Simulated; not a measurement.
# Sb2Pt3: a trial structure relaxed

Aim: relax Sb2Pt3 from this start, structure listed in a database for this formula (Ibam, No. 72), and see where it ends.

Method: DFT PBE, scalar-relativistic, plane waves, PAW.

## 1. The structure to begin with

It takes space group Ibam (No. 72, orthorhombic). Conventional cell: a = 6.541 Å, b = 11.023 Å, c = 5.349 Å, α = 90.00°, β = 90.00°, γ = 90.00°. Pt (site symmetry m) is surrounded by 5 Sb at 2.59 to 3.05 Å and 5 Pt at 2.96 to 3.16 Å. Pt (site symmetry 222) has 4 Sb at 2.67 Å and 6 Pt at 2.67 to 3.03 Å as nearest neighbours.

As a file:

```
Sb Pt
1.0
    -3.27044    5.51166    2.67467
     3.27044   -5.51166    2.67467
     3.27044    5.51166   -2.67467
Sb Pt
4 6
Direct
  0.34565 0.26094 0.60659
  0.65435 0.73906 0.39341
  0.15435 0.76094 0.91529
  0.84565 0.23906 0.08471
  0.88946 0.62801 0.51747
  0.11054 0.37199 0.48253
  0.38946 0.87199 0.26145
  0.61054 0.12801 0.73855
  0.75000 0.75000 0.00000
  0.25000 0.25000 0.00000
```

## 2. Probe: one point at the start

File input.yaml:

```yaml
crystal:
  lattice:
    - [-3.2704379421, 5.511664878, 2.6746696689]
    - [3.2704379421, -5.511664878, 2.6746696689]
    - [3.2704379421, 5.511664878, -2.6746696689]
  atoms:
    - { symbol: Sb, position: [0.3456478, 0.26094085, 0.60658865] }
    - { symbol: Sb, position: [0.6543522, 0.73905915, 0.39341135] }
    - { symbol: Sb, position: [0.1543522, 0.76094085, 0.91529304] }
    - { symbol: Sb, position: [0.8456478, 0.23905915, 0.08470696] }
    - { symbol: Pt, position: [0.88946, 0.62800932, 0.51746932] }
    - { symbol: Pt, position: [0.11054, 0.37199068, 0.48253068] }
    - { symbol: Pt, position: [0.38946, 0.87199068, 0.26145068] }
    - { symbol: Pt, position: [0.61054, 0.12800932, 0.73854932] }
    - { symbol: Pt, position: [0.75, 0.75, 0.0] }
    - { symbol: Pt, position: [0.25, 0.25, 0.0] }
basis:
  ecutwfc: 420
kpoints:
  mp_grid: { grid: [4, 4, 4] }
hamiltonian:
  xc: pbe
scf:
  occupations: { method: gaussian, width: 0.1 }
  lower_state_search: "off"
output:
  forces: true
  stress: true
  eigenvalues: true
```

The run is started by

```console
$ dft run input.yaml --threads 4 --pin off --max-ram 8192MiB --backend cpu --events-out ev --progress --plain --runs-dir out
```

The log of the run, cut to the lines that bear on the results:

```text
[...]
SCF converged after 8 iterations
Free energy (F): -101079.415167 eV
[...]
E sigma→0 (E₀):  -101079.401732 eV
Entropy (-TS):   -0.026871 eV (-2.687 meV/atom)
Fermi energy:    17.414422 eV
[...]
--- Forces (eV/Å), atoms counted from 1 ---
  atom   1  Sb     0.02218346    -0.17050448    -0.00000000
  atom   2  Sb    -0.02218346     0.17050448     0.00000000
  atom   3  Sb     0.02218346     0.17050448    -0.00000000
  atom   4  Sb    -0.02218346    -0.17050448     0.00000000
  atom   5  Pt     0.09817994     0.13188056     0.00000000
  atom   6  Pt    -0.09817994    -0.13188056     0.00000000
  atom   7  Pt    -0.09817994     0.13188056     0.00000000
  atom   8  Pt     0.09817994    -0.13188056    -0.00000000
[...]
--- Stress (GPa, compression-positive) ---
        4.523331       0.000000      -0.000000
        0.000000       3.799369      -0.000000
       -0.000000      -0.000000       3.932927
  P = ⅓ Tr σ = 4.0852 GPa (40.852 kbar)
--- Band table (eV; the first three rows and the last of 18) ---
[...]
```

Run time: 5.2 s. Hardware: 4 threads of Arm Neoverse V1, shared host; peak memory 0.86 GiB.

The probe gives pressure 4.1 GPa, largest force 0.17 eV/Å, gap on this mesh none (metal). Stress or forces are large, so a loose relaxation on a coarse mesh comes first.

(Part 1 of 4 ends here.)
